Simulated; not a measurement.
# CH5GaO2: single points with varied inputs, part 2 of 2

Gaussian basis; the settings change from run to run.

**7. wB97M-V/cc-pVTZ-DK**

Options: atoms shaken by 0.15 Å, high accuracy.

in.yaml reads:

```yaml
crystal:
  periodic: [false, false, false]
  atoms:
    - {symbol: C, position_ang: [0.291568, 0.848805, -1.506278]}
    - {symbol: Ga, position_ang: [-0.038553, -0.114881, 0.413601]}
    - {symbol: O, position_ang: [-0.073792, -1.927218, 0.469356]}
    - {symbol: O, position_ang: [-0.272859, 0.531974, 1.656179]}
    - {symbol: H, position_ang: [0.220739, 0.039189, -2.038625]}
    - {symbol: H, position_ang: [0.997229, 1.443910, -1.401657]}
    - {symbol: H, position_ang: [-0.502093, 1.221008, -1.424530]}
    - {symbol: H, position_ang: [0.394980, -2.220228, 1.445104]}
    - {symbol: H, position_ang: [-0.376949, 0.131832, 2.542703]}
basis:
  gaussian: {orbitals: cc-pVTZ-DK}
hamiltonian: {xc: {name: wB97M-V}}
accuracy: high
output: {forces: true}
```

Launch:

```sh
> dft run in.yaml --threads 4 --pin off --events-out ev --progress --plain --max-ram 10444MiB
```

Output, cut to the lines that bear on the results:

```text
Functional definition: wB97M-V
  name "wB97M-V"
  cite "Mardirossian & Head-Gordon, J. Chem. Phys. 144, 214110 (2016) doi:10.1063/1.4952647"
  cite "Becke, J. Chem. Phys. 107, 8554 (1997) doi:10.1063/1.475007"
  cite "Vydrov & Van Voorhis, J. Chem. Phys. 133, 244103 (2010) doi:10.1063/1.3521275"
  # Of w^i u^j: cxij and so on, Table III.
[...]
  gx(w, u) = 1 - cx + cx01*u + cx10*w
  gss(w, u) = css00 + css04*u^4 + css10*w + css20*w^2 + css43*w^4*u^3
  gos(w, u) = cos00 + cos10*w + (cos20 + cos21*u)*w^2 + (cos60 + cos61*u)*w^6
[...]
      + integral(e_c_pw_mod_opposite_spin*gos(b97_w_opposite, b97_u_opposite)) + vv10(b, c)
3517 factors; integrals over basis functions are off by at most 1.8e-8 eV
431 factors; integrals over basis functions are off by at most 2.4e-9 eV
[...]
Total energy: -58102.78687454 eV, -2135.2380341559 hartree
Relativity: scalar
Atom 0 at     0.291568     0.848805    -1.506278 Å, force     3.645703    -7.879881     4.378330 eV/Å
Atom 1 at    -0.038553    -0.114881     0.413601 Å, force     4.635654    -9.864668   -22.172791 eV/Å
Atom 2 at    -0.073792    -1.927218     0.469356 Å, force     2.201375    -1.633014     4.022003 eV/Å
Atom 3 at    -0.272859     0.531974     1.656179 Å, force    -3.936279    10.423978    22.025516 eV/Å
Atom 4 at     0.220739     0.039189    -2.038625 Å, force     0.625920    -3.964193    -3.629009 eV/Å
Atom 5 at     0.997229     1.443910    -1.401657 Å, force     6.735070     4.855759     0.258770 eV/Å
Atom 6 at    -0.502093     1.221008    -1.424530 Å, force   -11.741616     6.206489     0.323226 eV/Å
Atom 7 at     0.394980    -2.220228     1.445104 Å, force    -2.148713     1.160667    -4.249837 eV/Å
Atom 8 at    -0.376949     0.131832     2.542703 Å, force    -0.017113     0.694862    -0.956209 eV/Å
Dipole moment:     0.054351     0.192538     0.479468 e Å
```

Run time: 27 s. Hardware: 4 threads of Intel Xeon Platinum 8488C, shared host; peak memory 1.6 GiB.

Largest force 24.707 eV/Å, dipole 2.50 D.

**8. SPW92/cc-pVTZ-DK**

This run has atoms shaken by 0.03 Å, finite nuclei, high accuracy.

in.yaml reads:

```yaml
crystal:
  periodic: [false, false, false]
  atoms:
    - {symbol: C, position_ang: [0.113021, 0.766096, -1.418049]}
    - {symbol: Ga, position_ang: [-0.039730, -0.170958, 0.313054]}
    - {symbol: O, position_ang: [0.227281, -1.940139, 0.452479]}
    - {symbol: O, position_ang: [-0.410384, 0.696042, 1.866150]}
    - {symbol: H, position_ang: [0.197658, -0.006702, -2.162733]}
    - {symbol: H, position_ang: [1.002491, 1.423440, -1.382979]}
    - {symbol: H, position_ang: [-0.767152, 1.347553, -1.538495]}
    - {symbol: H, position_ang: [0.151087, -2.360763, 1.388535]}
    - {symbol: H, position_ang: [-0.486457, 0.184852, 2.633934]}
basis:
  gaussian: {orbitals: cc-pVTZ-DK, nuclear_model: gaussian}
hamiltonian: {xc: {name: SPW92}}
accuracy: high
output: {forces: true}
```

Same command.

Output, cut to the lines that bear on the results:

```text
Functional definition: SPW92
  name "SPW92"
  cite "Dirac, Proc. Camb. Phil. Soc. 26, 376 (1930) doi:10.1017/S0305004100016108"
  cite "Slater, Phys. Rev. 81, 385 (1951) doi:10.1103/PhysRev.81.385"
  cite "Perdew & Wang, Phys. Rev. B 45, 13244 (1992) doi:10.1103/PhysRevB.45.13244"
[...]
3554 factors; integrals over basis functions are off by at most 2.0e-8 eV
[...]
mean field -57989.36177217 eV, -2131.0697385261 hartree, gradient 2.7e-8 eV, S^2 0.000000; 0 other end points of the search recorded, 0 dependent functions left out
[...]
reference -57989.36177647 eV, -2131.0697386842 hartree; 29, 29 occupied and 174, 174 virtual orbitals, 3554 factors
Total energy: -57989.36177647 eV, -2131.0697386842 hartree
Relativity: scalar
Atom 0 at     0.113021     0.766096    -1.418049 Å, force     0.979079    -0.638821     1.726233 eV/Å
Atom 1 at    -0.039730    -0.170958     0.313054 Å, force     0.023805     0.243648     0.476570 eV/Å
Atom 2 at     0.227281    -1.940139     0.452479 Å, force    -0.197276    -0.642827     1.811897 eV/Å
Atom 3 at    -0.410384     0.696042     1.866150 Å, force     0.344391     1.282518    -3.015249 eV/Å
Atom 4 at     0.197658    -0.006702    -2.162733 Å, force     0.120584    -0.329622    -0.610342 eV/Å
Atom 5 at     1.002491     1.423440    -1.382979 Å, force    -0.215480    -0.218153    -0.095032 eV/Å
Atom 6 at    -0.767152     1.347553    -1.538495 Å, force    -1.013038     0.717833    -0.268058 eV/Å
Atom 7 at     0.151087    -2.360763     1.388535 Å, force     0.128131     1.174853    -2.085955 eV/Å
Atom 8 at    -0.486457     0.184852     2.633934 Å, force    -0.170197    -1.589428     2.059937 eV/Å
Dipole moment:    -0.017360    -0.065315     0.062200 e Å
```

Wall time 7 s (4 threads of Intel Xeon Platinum 8488C, shared host); peak memory 0.94 GiB.

Largest force 3.295 eV/Å, dipole 0.44 D.

**9. wB97M-V/aug-cc-pVTZ**

This run has atoms shaken by 0.15 Å.

in.yaml reads:

```yaml
crystal:
  periodic: [false, false, false]
  atoms:
    - {symbol: C, position_ang: [0.293843, 0.708736, -1.416856]}
    - {symbol: Ga, position_ang: [-0.090165, -0.292216, 0.274879]}
    - {symbol: O, position_ang: [0.356811, -1.897162, 0.581562]}
    - {symbol: O, position_ang: [-0.442713, 0.732530, 1.826075]}
    - {symbol: H, position_ang: [0.329332, 0.222247, -2.267728]}
    - {symbol: H, position_ang: [0.928158, 1.353722, -1.161526]}
    - {symbol: H, position_ang: [-0.767002, 1.359367, -1.347873]}
    - {symbol: H, position_ang: [0.079021, -2.506361, 1.314605]}
    - {symbol: H, position_ang: [-0.528463, 0.319456, 2.833859]}
basis:
  gaussian: {orbitals: aug-cc-pVTZ}
hamiltonian: {xc: {name: wB97M-V}}
output: {forces: true}
```

The command is unchanged.

Output, cut to the lines that bear on the results:

```text
Functional definition: wB97M-V
  name "wB97M-V"
  cite "Mardirossian & Head-Gordon, J. Chem. Phys. 144, 214110 (2016) doi:10.1063/1.4952647"
  cite "Becke, J. Chem. Phys. 107, 8554 (1997) doi:10.1063/1.475007"
  cite "Vydrov & Van Voorhis, J. Chem. Phys. 133, 244103 (2010) doi:10.1063/1.3521275"
  # Of w^i u^j: cxij and so on, Table III.
[...]
  gx(w, u) = 1 - cx + cx01*u + cx10*w
  gss(w, u) = css00 + css04*u^4 + css10*w + css20*w^2 + css43*w^4*u^3
  gos(w, u) = cos00 + cos10*w + (cos20 + cos21*u)*w^2 + (cos60 + cos61*u)*w^6
[...]
      + integral(e_c_pw_mod_opposite_spin*gos(b97_w_opposite, b97_u_opposite)) + vv10(b, c)
1422 factors; their error is unknown
473 factors; integrals over basis functions are off by at most 2.6e-5 eV
[...]
Total energy: -57589.08818698 eV, -2116.3599555855 hartree
Atom 0 at     0.293843     0.708736    -1.416856 Å, force    -9.224537    -1.246835     4.058004 eV/Å
Atom 1 at    -0.090165    -0.292216     0.274879 Å, force     0.031215     3.140020     0.772455 eV/Å
Atom 2 at     0.356811    -1.897162     0.581562 Å, force     0.062427    -3.896643     1.368561 eV/Å
Atom 3 at    -0.442713     0.732530     1.826075 Å, force    -0.344016    -1.942341     2.675291 eV/Å
Atom 4 at     0.329332     0.222247    -2.267728 Å, force     0.461215    -2.274649    -3.959575 eV/Å
Atom 5 at     0.928158     1.353722    -1.161526 Å, force     5.589414     5.037001     1.458442 eV/Å
Atom 6 at    -0.767002     1.359367    -1.347873 Å, force     2.564592    -1.514171    -0.685975 eV/Å
Atom 7 at     0.079021    -2.506361     1.314605 Å, force     0.430750     1.339119    -1.209139 eV/Å
Atom 8 at    -0.528463     0.319456     2.833859 Å, force     0.428941     1.358499    -4.478064 eV/Å
Dipole moment:    -0.161465    -0.241311    -0.030710 e Å
```

Wall time 12 s (4 threads of Intel Xeon Platinum 8488C, shared host); peak memory 1.4 GiB.

Largest force 10.155 eV/Å, dipole 1.40 D.

**10. r2SCAN50/def2-mTZVPP**

This run has charge +1, multiplicity 2, D3(BJ) dispersion.

in.yaml reads:

```yaml
crystal:
  periodic: [false, false, false]
  atoms:
    - {symbol: C, position_ang: [0.139485, 0.740573, -1.385607]}
    - {symbol: Ga, position_ang: [-0.022304, -0.180408, 0.314934]}
    - {symbol: O, position_ang: [0.237878, -1.947537, 0.443198]}
    - {symbol: O, position_ang: [-0.435670, 0.706754, 1.814801]}
    - {symbol: H, position_ang: [0.259764, 0.024460, -2.197885]}
    - {symbol: H, position_ang: [1.005296, 1.404870, -1.368073]}
    - {symbol: H, position_ang: [-0.746583, 1.349900, -1.568842]}
    - {symbol: H, position_ang: [0.141200, -2.314485, 1.323616]}
    - {symbol: H, position_ang: [-0.490666, 0.169572, 2.606956]}
basis:
  gaussian: {orbitals: def2-mTZVPP}
total_charge: 1
magnetization: {spin_polarized: true, initial_magnetization: 1}
hamiltonian: {xc: {name: r2SCAN50}, dispersion: d3bj}
```

The command is unchanged.

Output, cut to the lines that bear on the results:

```text
Warning: the engine holds no damping parameters fitted to this dispersion correction and functional, so the run takes those fitted to r2scan50 beside the three-body term, which d3bj leaves out (hamiltonian.dispersion, under Limitations)
Functional definition: r2SCAN50
  name "r2SCAN50"
  cite "Bursch, Neugebauer, Ehlert & Grimme, J. Chem. Phys. 156, 134105 (2022) doi:10.1063/5.0086040"
  cite "Furness, Kaplan, Ning, Perdew & Sun, J. Phys. Chem. Lett. 11, 8208 (2020) doi:10.1021/acs.jpclett.0c02405"
  cite "Furness, Kaplan, Ning, Perdew & Sun, J. Phys. Chem. Lett. 11, 9248 (2020) doi:10.1021/acs.jpclett.0c03077"
  parent r2scan
[...]
1184 factors; integrals over basis functions are off by at most 9.9e-4 eV
[...]
mean field -57577.71081873 eV, -2115.9418450143 hartree, gradient 3.2e-6 eV, S^2 0.758747; 12 other end points of the search recorded, 0 dependent functions left out
reference -57577.71082515 eV, -2115.9418452500 hartree; 29, 28 occupied and 99, 100 virtual orbitals, 1184 factors
Total energy: -57577.75758771 eV, -2115.9435637425 hartree
```

Run time: 30 s. Hardware: 4 threads of Intel Xeon Platinum 8488C, shared host; peak memory 0.51 GiB.

⟨S²⟩ 0.759.

**11. All runs side by side**

```
               level  charge  multiplicity  geometry  functions  energy (eV)    time
      PBE/def2-TZVPD       0             1   relaxed        216   -57994.324     8 s
  wB97X-V/def2-TZVPP       0             1   relaxed        211   -57588.407   5.5 s
          HF/cc-pVDZ       0             1   relaxed         94   -57519.259   0.8 s
         wPBEh/6-31G       1             2   relaxed         66   -57558.953     5 s
    CAM-B3LYP/STO-3G       0             1    shaken         38   -56903.615  0.85 s
  wB97M-V/cc-pVTZ-DK       0             1    shaken        203   -58102.787    27 s
    SPW92/cc-pVTZ-DK       0             1    shaken        203   -57989.362     7 s
 wB97M-V/aug-cc-pVTZ       0             1    shaken        312   -57589.088    12 s
r2SCAN50/def2-mTZVPP       1             2   relaxed        128   -57577.758    30 s
```

**12. Summary of results**

What follows sums up all 2 parts.

| quantity | value |
| --- | --- |
| runs | 9 |
| quickest | HF/cc-pVDZ, 0.8 s |
| slowest | r2SCAN50/def2-mTZVPP, 30 s |
| spread of total energies, same state and geometry | 475.1 eV |
| dipole, same state and geometry | 0.30 to 0.77 D |

**Reading.** Run time spans a factor of 38, from HF/cc-pVDZ to r2SCAN50/def2-mTZVPP. The jobs differ in tasks and options as well as level. Some of these runs are scalar-relativistic and others not, which shifts the totals of all-electron atoms past neon by several eV an atom and more; core potentials, where a basis has them, take the core out of the total altogether. At the PBE0-D4/def2-TZVP geometry and in the same state, the sound runs without point charges leave forces up to 0.90 eV/Å (HF/cc-pVDZ), against 24.7 eV/Å where the atoms were moved.
